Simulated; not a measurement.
# GaH₃+ (doublet): from Hartree-Fock to the top rungs, aug-cc-pVDZ

How much of the correlation energy of GaH₃+ (doublet) does each wave-function method recover here?

The runs use an electronic-structure code, Gaussian basis; aug-cc-pVDZ, core rule «outside noble gas», up to 14 orbitals frozen.

Plan: UHF; CCSD(T) on ROHF; CCSD(T) on UHF; BCCD(T) on ROHF; CISD as a restricted active space (open shells left free, so some higher excitations enter); CCSDT(Q) on ROHF; CCSDT(Q) on UHF; CISDTQ; CCSDTQ on ROHF; CCSDTQ on UHF; CASSCF and MRCISD+Q, 5 electrons in 7 orbitals; CASSCF and NEVPT4(SD), 5 electrons in 7 orbitals; CASSCF and NEVPT2, 5 electrons in 7 orbitals; Full CI.

12 further runs of the same task are left out: 5 for a known fault of the program, 1 that didn't finish, 6 set aside as unsound or not needed. Runs told in other sessions of the task aren't counted.

## Step 1: What is computed

The geometry is a PBE0/def2-TZVP stationary point (not a proven minimum) of the parent state, kept for this charge and spin. No spin-orbit coupling is included. The filled d shell of Ga may be among the frozen orbitals whatever the setting's name suggests.

4 atoms, charge 1, spin multiplicity 2.

Atoms are counted from 1 here; the program's logs count them from 0.

Bond lengths: Ga1–H2 1.585 Å, Ga1–H3 1.955 Å, Ga1–H4 1.955 Å, H3–H4 0.811 Å. Angles: H2–Ga1–H3 100.5°, H2–Ga1–H4 100.5°, H3–Ga1–H4 23.9°, Ga1–H3–H4 78.0°, Ga1–H4–H3 78.0°.

In the tables R marks a restricted open-shell determinant and U an unrestricted one; 'valence' is the active space of 5 electrons in 7 orbitals; energies count from the table's Hartree-Fock row.

## Step 2: UHF

Input file in.yaml:

```yaml
crystal:
  periodic: [false, false, false]
  atoms:
    - {symbol: Ga, position_ang: [0.000000, 0.027726, -0.045695]}
    - {symbol: H, position_ang: [0.000000, -1.477599, -0.541473]}
    - {symbol: H, position_ang: [0.405418, -0.220158, 1.851181]}
    - {symbol: H, position_ang: [-0.405418, -0.220158, 1.851181]}
basis:
  gaussian: {orbitals: aug-cc-pVDZ}
total_charge: 1
magnetization: {spin_polarized: true, initial_magnetization: 1}
hamiltonian: {xc: hf}
output: {orbitals: {seedname: orbitals}}
```

The run is started by

```sh
> dft run in.yaml --threads 1 --pin off --events-out ev --progress --plain --max-ram 4160MiB --backend cpu
```

The log of the run:

```text
Functional definition: HF
  name "HF"
  cite "Fock, Z. Phys. 61, 126 (1930) doi:10.1007/BF01340294"
  parent pbe
  exchange = exact_x
  correlation = 0
659 factors; integrals over basis functions are off by at most 1.4e-3 eV
mean field evaluation 1: about -52370.6422 eV, gradient 6.5e0 eV
mean field evaluation 2: about -52370.6423 eV, gradient 6.5e0 eV
mean field evaluation 4: about -52371.3525 eV, gradient 7.1e-1 eV
mean field evaluation 8: about -52371.3670 eV, gradient 5.6e-3 eV
mean field -52371.36696691 eV, -1924.6122374465 hartree, gradient 1.2e-5 eV, S^2 0.768722; 0 other end points of the search recorded, 0 dependent functions left out
reference -52371.36696691 eV, -1924.6122374465 hartree; 17, 16 occupied and 46, 47 virtual orbitals, 659 factors
Total energy: -52371.36696691 eV, -1924.6122374465 hartree
```

Run time: 0.72 s. Hardware: 1 thread of AMD EPYC 7R13, shared host.

From the report: ⟨S²⟩ of the determinant 0.769 (pure doublet: 0.75).

## Step 3: CCSD(T) on ROHF

Edit in.yaml of step 2 so:

```diff
@@ -10,4 +10,3 @@
 total_charge: 1
-magnetization: {spin_polarized: true, initial_magnetization: 1}
-hamiltonian: {xc: hf}
-output: {orbitals: {seedname: orbitals}}
+magnetization: {spin_polarized: false, initial_magnetization: 1}
+correlation: {method: ccsd_t, electrons: outside_noble_gas}
```

Same command.

The log of the run (excerpt; [...] marks lines left out):

```text
Functional definition: HF
  name "HF"
  cite "Fock, Z. Phys. 61, 126 (1930) doi:10.1007/BF01340294"
  parent pbe
[...]
659 factors; integrals over basis functions are off by at most 1.4e-3 eV
[...]
mean field -52371.27620286 eV, -1924.6089019291 hartree, gradient 1.1e-6 eV, S^2 0.750000; 1 other end points of the search recorded, 0 dependent functions left out
determinant -52371.27620286 eV, -1924.6089019291 hartree, with singles and doubles -52373.57013627 eV, -1924.6932024269 hartree
determinant -52368.20936239 eV, -1924.4961976205 hartree, with singles and doubles -52370.84562034 eV, -1924.5930783133 hartree
14 core orbitals not correlated: weight in the atoms' cores, before any rotation towards them, 0.999 or more for the frozen orbitals, at most 0.001 for the correlated occupied ones
reference -52371.27620286 eV, -1924.6089019291 hartree; 3, 2 occupied and 46, 47 virtual orbitals, 659 factors
second order -1.65429910 eV of doubles, -0.03015400 eV of singles
cycle   1  -2.25712673 eV  change   -1.1e-1 eV  update   1.9e-2
[...]
cycle   9  -2.27032174 eV  change   -2.0e-6 eV  update   4.2e-6
perturbative correction -0.02760999 eV, -0.0010146484 hartree
Total energy: -52373.57413459 eV, -1924.6933493626 hartree
```

It took 1.9 s on 1 thread of AMD EPYC 7R13, shared host.

From the report: correlation -2.2979 eV; T1 0.032; largest double amplitude 0.04.

## Step 4: CCSD(T) on UHF

Edit in.yaml of step 3 so:

```diff
@@ -10,3 +10,3 @@
 total_charge: 1
-magnetization: {spin_polarized: false, initial_magnetization: 1}
+magnetization: {spin_polarized: true, initial_magnetization: 1}
 correlation: {method: ccsd_t, electrons: outside_noble_gas}
```

The command is unchanged.

The log of the run (excerpt; [...] marks lines left out):

```text
Functional definition: HF
  name "HF"
  cite "Fock, Z. Phys. 61, 126 (1930) doi:10.1007/BF01340294"
  parent pbe
[...]
659 factors; integrals over basis functions are off by at most 1.4e-3 eV
[...]
mean field -52371.36696691 eV, -1924.6122374465 hartree, gradient 6.5e-6 eV, S^2 0.768722; 1 other end points of the search recorded, 0 dependent functions left out
determinant -52371.36696691 eV, -1924.6122374465 hartree, with singles and doubles -52373.59099115 eV, -1924.6939688297 hartree
determinant -52368.52772594 eV, -1924.5078972655 hartree, with singles and doubles -52370.80884259 eV, -1924.5917267560 hartree
14 core orbitals not correlated: weight in the atoms' cores, before any rotation towards them, 0.998 or more for the frozen orbitals, at most 0.001 for the correlated occupied ones
reference -52371.36696691 eV, -1924.6122374465 hartree; 3, 2 occupied and 46, 47 virtual orbitals, 659 factors
second order -1.62384948 eV of doubles, -0.00000000 eV of singles
cycle   1  -2.18536467 eV  change   -1.0e-1 eV  update   1.6e-2
[...]
cycle   9  -2.19199668 eV  change    8.1e-7 eV  update   2.6e-6
perturbative correction -0.02424730 eV, -0.0008910720 hartree
Total energy: -52373.58321089 eV, -1924.6936829105 hartree
```

It took 1.9 s on 1 thread of AMD EPYC 7R13, shared host.

From the report: ⟨S²⟩ of the determinant 0.769 (pure doublet: 0.75); correlation -2.2162 eV; T1 0.016; largest double amplitude 0.04.

## Step 5: BCCD(T) on ROHF

Edit in.yaml of step 4 so:

```diff
@@ -10,3 +10,3 @@
 total_charge: 1
-magnetization: {spin_polarized: true, initial_magnetization: 1}
-correlation: {method: ccsd_t, electrons: outside_noble_gas}
+magnetization: {spin_polarized: false, initial_magnetization: 1}
+correlation: {method: bccd_t, electrons: outside_noble_gas}
```

The command is unchanged.

The log of the run (excerpt; [...] marks lines left out):

```text
Functional definition: HF
  name "HF"
  cite "Fock, Z. Phys. 61, 126 (1930) doi:10.1007/BF01340294"
  parent pbe
[...]
659 factors; integrals over basis functions are off by at most 1.4e-3 eV
[...]
mean field -52371.27620286 eV, -1924.6089019291 hartree, gradient 1.1e-6 eV, S^2 0.750000; 1 other end points of the search recorded, 0 dependent functions left out
determinant -52371.27620286 eV, -1924.6089019291 hartree, with singles and doubles -52373.57013627 eV, -1924.6932024269 hartree
determinant -52368.20936239 eV, -1924.4961976205 hartree, with singles and doubles -52370.84562034 eV, -1924.5930783133 hartree
14 core orbitals not correlated: weight in the atoms' cores, before any rotation towards them, 0.999 or more for the frozen orbitals, at most 0.001 for the correlated occupied ones
reference -52371.27620286 eV, -1924.6089019291 hartree; 3, 2 occupied and 46, 47 virtual orbitals, 659 factors
second order -1.65429910 eV of doubles, -0.03015400 eV of singles
cycle   1  -2.26688443 eV  change   -1.2e-1 eV  update   2.0e-2
[...]
cycle   9  -2.27298002 eV  change   -5.1e-6 eV  update   6.1e-6
perturbative correction -0.02570720 eV, -0.0009447221 hartree
Total energy: -52373.57489008 eV, -1924.6933771262 hartree
```

Wall time 2.1 s (1 thread of AMD EPYC 7R13, shared host).

From the report: correlation -2.2987 eV; largest double amplitude 0.04.

## Step 6: CISD as a restricted active space (open shells left free, so some higher excitations enter)

Edit in.yaml of step 5 so:

```diff
@@ -11,2 +11,2 @@
 magnetization: {spin_polarized: false, initial_magnetization: 1}
-correlation: {method: bccd_t, electrons: outside_noble_gas}
+correlation: {active_space: {ras: {orbitals: [2, 1, 46], electrons: 5, max_holes: 2, max_particles: 2}, fixed_orbitals: true}}
```

The command is unchanged.

The log of the run:

```text
Functional definition: HF
  name "HF"
  cite "Fock, Z. Phys. 61, 126 (1930) doi:10.1007/BF01340294"
  parent pbe
  exchange = exact_x
  correlation = 0
659 factors; integrals over basis functions are off by at most 1.4e-3 eV
mean field evaluation 1: about -52370.6516 eV, gradient 7.0e0 eV
mean field evaluation 2: about -52370.6517 eV, gradient 7.0e0 eV
mean field evaluation 4: about -52371.2476 eV, gradient 9.7e-1 eV
mean field evaluation 8: about -52371.2762 eV, gradient 1.6e-4 eV
mean field -52371.27620286 eV, -1924.6089019291 hartree, gradient 1.1e-6 eV, S^2 0.750000; 0 other end points of the search recorded, 0 dependent functions left out
reference -52371.27620286 eV, -1924.6089019291 hartree; 17, 16 occupied and 46, 47 virtual orbitals, 659 factors
state -52373.48285126 eV, -1924.6899947621 hartree
Total energy: -52373.48285126 eV, -1924.6899947621 hartree
```

Run time: 1.1 s. Hardware: 1 thread of AMD EPYC 7R13, shared host.

From the report: 12,343 determinants.

## Step 7: CCSDT(Q) on ROHF

Edit in.yaml of step 6 so:

```diff
@@ -11,2 +11,2 @@
 magnetization: {spin_polarized: false, initial_magnetization: 1}
-correlation: {active_space: {ras: {orbitals: [2, 1, 46], electrons: 5, max_holes: 2, max_particles: 2}, fixed_orbitals: true}}
+correlation: {method: ccsdt_q, electrons: outside_noble_gas}
```

The command is unchanged.

The log of the run (excerpt; [...] marks lines left out):

```text
Functional definition: HF
  name "HF"
  cite "Fock, Z. Phys. 61, 126 (1930) doi:10.1007/BF01340294"
  parent pbe
[...]
1106 factors; integrals over basis functions are off by at most 2.4e-7 eV
[...]
mean field -52371.27627867 eV, -1924.6089047149 hartree, gradient 1.2e-6 eV, S^2 0.750000; 1 other end points of the search recorded, 0 dependent functions left out
determinant -52371.27627867 eV, -1924.6089047149 hartree, with singles and doubles -52373.57021786 eV, -1924.6932054255 hartree
determinant -52368.20943274 eV, -1924.4962002060 hartree, with singles and doubles -52370.84569924 eV, -1924.5930812127 hartree
14 core orbitals not correlated: weight in the atoms' cores, before any rotation towards them, 0.999 or more for the frozen orbitals, at most 0.001 for the correlated occupied ones
reference -52371.27627867 eV, -1924.6089047149 hartree; 3, 2 occupied and 46, 47 virtual orbitals, 1106 factors
second order -1.65430742 eV of doubles, -0.03015405 eV of singles
cycle   1  -2.06943364 eV  change   -3.8e-1 eV  update   5.4e-2
[...]
cycle  13  -2.30781861 eV  change    2.1e-7 eV  update   2.4e-7
perturbative correction -0.00026462 eV, -0.0000097244 hartree
Total energy: -52373.58436189 eV, -1924.6937252090 hartree
```

It took 12 s on 1 thread of AMD EPYC 7R13, shared host; peak memory 0.35 GiB.

From the report: correlation -2.3081 eV; T1 0.033; largest double amplitude 0.04.

## Step 8: CCSDT(Q) on UHF

Edit in.yaml of step 7 so:

```diff
@@ -10,3 +10,3 @@
 total_charge: 1
-magnetization: {spin_polarized: false, initial_magnetization: 1}
+magnetization: {spin_polarized: true, initial_magnetization: 1}
 correlation: {method: ccsdt_q, electrons: outside_noble_gas}
```

Launched as before.

The log of the run (excerpt; [...] marks lines left out):

```text
Functional definition: HF
  name "HF"
  cite "Fock, Z. Phys. 61, 126 (1930) doi:10.1007/BF01340294"
  parent pbe
[...]
1106 factors; integrals over basis functions are off by at most 2.4e-7 eV
[...]
mean field -52371.36704329 eV, -1924.6122402532 hartree, gradient 5.3e-6 eV, S^2 0.768722; 1 other end points of the search recorded, 0 dependent functions left out
determinant -52371.36704329 eV, -1924.6122402532 hartree, with singles and doubles -52373.59107276 eV, -1924.6939718288 hartree
determinant -52368.52780044 eV, -1924.5079000030 hartree, with singles and doubles -52370.80892115 eV, -1924.5917296429 hartree
14 core orbitals not correlated: weight in the atoms' cores, before any rotation towards them, 0.998 or more for the frozen orbitals, at most 0.001 for the correlated occupied ones
reference -52371.36704329 eV, -1924.6122402532 hartree; 3, 2 occupied and 46, 47 virtual orbitals, 1106 factors
second order -1.62385724 eV of doubles, -0.00000000 eV of singles
cycle   1  -2.00105635 eV  change   -3.8e-1 eV  update   5.2e-2
[...]
cycle  14  -2.22533093 eV  change    3.4e-7 eV  update   1.5e-7
perturbative correction -0.00025978 eV, -0.0000095469 hartree
Total energy: -52373.59263400 eV, -1924.6940292035 hartree
```

It took 11 s on 1 thread of AMD EPYC 7R13, shared host; peak memory 0.34 GiB.

From the report: ⟨S²⟩ of the determinant 0.769 (pure doublet: 0.75); correlation -2.2256 eV; T1 0.016; largest double amplitude 0.04.

## Step 9: CISDTQ

Edit in.yaml of step 8 so:

```diff
@@ -10,3 +10,3 @@
 total_charge: 1
-magnetization: {spin_polarized: true, initial_magnetization: 1}
-correlation: {method: ccsdt_q, electrons: outside_noble_gas}
+magnetization: {spin_polarized: false, initial_magnetization: 1}
+correlation: {active_space: {ras: {orbitals: [2, 1, 46], electrons: 5, max_holes: 4, max_particles: 4}, fixed_orbitals: true}}
```

The run is started by

```sh
> dft run in.yaml --threads 2 --pin off --events-out ev --progress --plain --max-ram 49920MiB --backend cuda --devices 0, --max-vram 37GiB
```

The log of the run:

```text
Functional definition: HF
  name "HF"
  cite "Fock, Z. Phys. 61, 126 (1930) doi:10.1007/BF01340294"
  parent pbe
  exchange = exact_x
  correlation = 0
659 factors; integrals over basis functions are off by at most 1.4e-3 eV
mean field evaluation 1: about -52370.6516 eV, gradient 7.0e0 eV
mean field evaluation 2: about -52370.6517 eV, gradient 7.0e0 eV
mean field evaluation 4: about -52371.2469 eV, gradient 9.7e-1 eV
mean field evaluation 8: about -52371.2762 eV, gradient 1.6e-4 eV
mean field -52371.27620286 eV, -1924.6089019291 hartree, gradient 1.1e-6 eV, S^2 0.750000; 0 other end points of the search recorded, 0 dependent functions left out
reference -52371.27620286 eV, -1924.6089019291 hartree; 17, 16 occupied and 46, 47 virtual orbitals, 659 factors
state -52373.58139144 eV, -1924.6936160471 hartree
Total energy: -52373.58139144 eV, -1924.6936160471 hartree
```

Wall time 10 s (1 × H100 (card shared with other runs) with 2 threads of AMD EPYC 7R13, shared host); peak host memory 0.89 GiB.

From the report: 2,980,032 determinants.

## Step 10: CCSDTQ on ROHF

Edit in.yaml of step 9 so:

```diff
@@ -11,2 +11,2 @@
 magnetization: {spin_polarized: false, initial_magnetization: 1}
-correlation: {active_space: {ras: {orbitals: [2, 1, 46], electrons: 5, max_holes: 4, max_particles: 4}, fixed_orbitals: true}}
+correlation: {method: ccsdtq, electrons: outside_noble_gas}
```

Same command.

The log of the run (excerpt; [...] marks lines left out):

```text
Functional definition: HF
  name "HF"
  cite "Fock, Z. Phys. 61, 126 (1930) doi:10.1007/BF01340294"
  parent pbe
[...]
1106 factors; integrals over basis functions are off by at most 2.4e-7 eV
[...]
mean field -52371.27627867 eV, -1924.6089047149 hartree, gradient 1.2e-6 eV, S^2 0.750000; 1 other end points of the search recorded, 0 dependent functions left out
determinant -52371.27627867 eV, -1924.6089047149 hartree, with singles and doubles -52373.57021640 eV, -1924.6932053718 hartree
determinant -52368.20943274 eV, -1924.4962002060 hartree, with singles and doubles -52370.84569689 eV, -1924.5930811266 hartree
14 core orbitals not correlated: weight in the atoms' cores, before any rotation towards them, 0.999 or more for the frozen orbitals, at most 0.001 for the correlated occupied ones
reference -52371.27627867 eV, -1924.6089047149 hartree; 3, 2 occupied and 46, 47 virtual orbitals, 1106 factors
second order -1.65430742 eV of doubles, -0.03015405 eV of singles
cycle   1  -2.06943454 eV  change   -3.8e-1 eV  update   5.4e-2
[...]
cycle  13  -2.30815407 eV  change    9.8e-8 eV  update   3.0e-7
Total energy: -52373.58443273 eV, -1924.6937278123 hartree
```

It took 12 s on 1 × H100 (card shared with other runs) with 2 threads of AMD EPYC 7R13, shared host; peak host memory 0.89 GiB.

From the report: correlation -2.3082 eV; T1 0.033; largest double amplitude 0.04.

## Step 11: CCSDTQ on UHF

Edit in.yaml of step 10 so:

```diff
@@ -10,3 +10,3 @@
 total_charge: 1
-magnetization: {spin_polarized: false, initial_magnetization: 1}
+magnetization: {spin_polarized: true, initial_magnetization: 1}
 correlation: {method: ccsdtq, electrons: outside_noble_gas}
```

Launched as before.

The log of the run (excerpt; [...] marks lines left out):

```text
Functional definition: HF
  name "HF"
  cite "Fock, Z. Phys. 61, 126 (1930) doi:10.1007/BF01340294"
  parent pbe
[...]
1106 factors; integrals over basis functions are off by at most 2.4e-7 eV
[...]
mean field -52371.36704329 eV, -1924.6122402532 hartree, gradient 5.3e-6 eV, S^2 0.768722; 1 other end points of the search recorded, 0 dependent functions left out
determinant -52371.36704329 eV, -1924.6122402532 hartree, with singles and doubles -52373.59107146 eV, -1924.6939717811 hartree
determinant -52368.52780044 eV, -1924.5079000030 hartree, with singles and doubles -52370.80891730 eV, -1924.5917295014 hartree
14 core orbitals not correlated: weight in the atoms' cores, before any rotation towards them, 0.998 or more for the frozen orbitals, at most 0.001 for the correlated occupied ones
reference -52371.36704329 eV, -1924.6122402532 hartree; 3, 2 occupied and 46, 47 virtual orbitals, 1106 factors
second order -1.62385724 eV of doubles, -0.00000000 eV of singles
cycle   1  -2.00105720 eV  change   -3.8e-1 eV  update   5.2e-2
[...]
cycle  14  -2.22563858 eV  change    3.6e-7 eV  update   1.8e-7
Total energy: -52373.59268187 eV, -1924.6940309624 hartree
```

It took 13 s on 1 × H100 (card shared with other runs) with 2 threads of AMD EPYC 7R13, shared host; peak host memory 0.89 GiB.

From the report: ⟨S²⟩ of the determinant 0.769 (pure doublet: 0.75); correlation -2.2256 eV; T1 0.016; largest double amplitude 0.04.

## Step 12: CASSCF and MRCISD+Q, 5 electrons in 7 orbitals

Edit in.yaml of step 11 so:

```diff
@@ -10,3 +10,3 @@
 total_charge: 1
-magnetization: {spin_polarized: true, initial_magnetization: 1}
-correlation: {method: ccsdtq, electrons: outside_noble_gas}
+magnetization: {spin_polarized: false, initial_magnetization: 1}
+correlation: {method: fic_mrcisd_q, electrons: outside_noble_gas, active_space: {window: {electrons: 5, orbitals: 7}, shells: [{species: Ga, l: s, shell: 4}, {species: Ga, l: p, shell: 4}, {species: H, l: s, shell: 1}]}}
```

The run is started by

```sh
> dft run in.yaml --threads 1 --pin off --events-out ev --progress --plain --max-ram 4160MiB --backend cpu
```

The log of the run (excerpt; [...] marks lines left out):

```text
Functional definition: HF
  name "HF"
  cite "Fock, Z. Phys. 61, 126 (1930) doi:10.1007/BF01340294"
  parent pbe
[...]
1106 factors; integrals over basis functions are off by at most 2.4e-7 eV
[...]
mean field -52371.27627867 eV, -1924.6089047149 hartree, gradient 1.2e-6 eV, S^2 0.750000; 0 other end points of the search recorded, 0 dependent functions left out
reference -52371.27627867 eV, -1924.6089047149 hartree; 17, 16 occupied and 46, 47 virtual orbitals, 1106 factors
state -52372.65486190 eV, -1924.6595667145 hartree
contracted CI cycle   1: correlation 0.00000000 eV, 0.0000000000 hartree, residual 7.37e0 eV
contracted CI cycle   2: correlation -0.86190856 eV, -0.0316745552 hartree, residual 1.60e0 eV
contracted CI cycle   3: correlation -0.90412268 eV, -0.0332258956 hartree, residual 4.76e-1 eV
contracted CI cycle   4: correlation -0.90776429 eV, -0.0333597223 hartree, residual 1.45e-1 eV
contracted CI cycle   5: correlation -0.90808594 eV, -0.0333715429 hartree, residual 4.31e-2 eV
contracted CI cycle   6: correlation -0.90811667 eV, -0.0333726719 hartree, residual 1.24e-2 eV
contracted CI cycle   7: correlation -0.90811894 eV, -0.0333727557 hartree, residual 3.45e-3 eV
contracted CI cycle   8: correlation -0.90811914 eV, -0.0333727628 hartree, residual 9.28e-4 eV
state -52372.65486190 eV, -1924.6595667145 hartree; corrected -52373.58147657 eV, -1924.6936191752 hartree
Total energy: -52373.58147657 eV, -1924.6936191752 hartree
Checks for a lower state left out: starts, orbital_swaps
```

Run time: 3.9 s. Hardware: 1 thread of AMD EPYC 7R13, shared host.

From the report: 365 determinants; active occupations 1.97, 1.96, 1.00, 0.03, 0.03, 0.02, 0.01.

(Continued in part 2 of 2.)
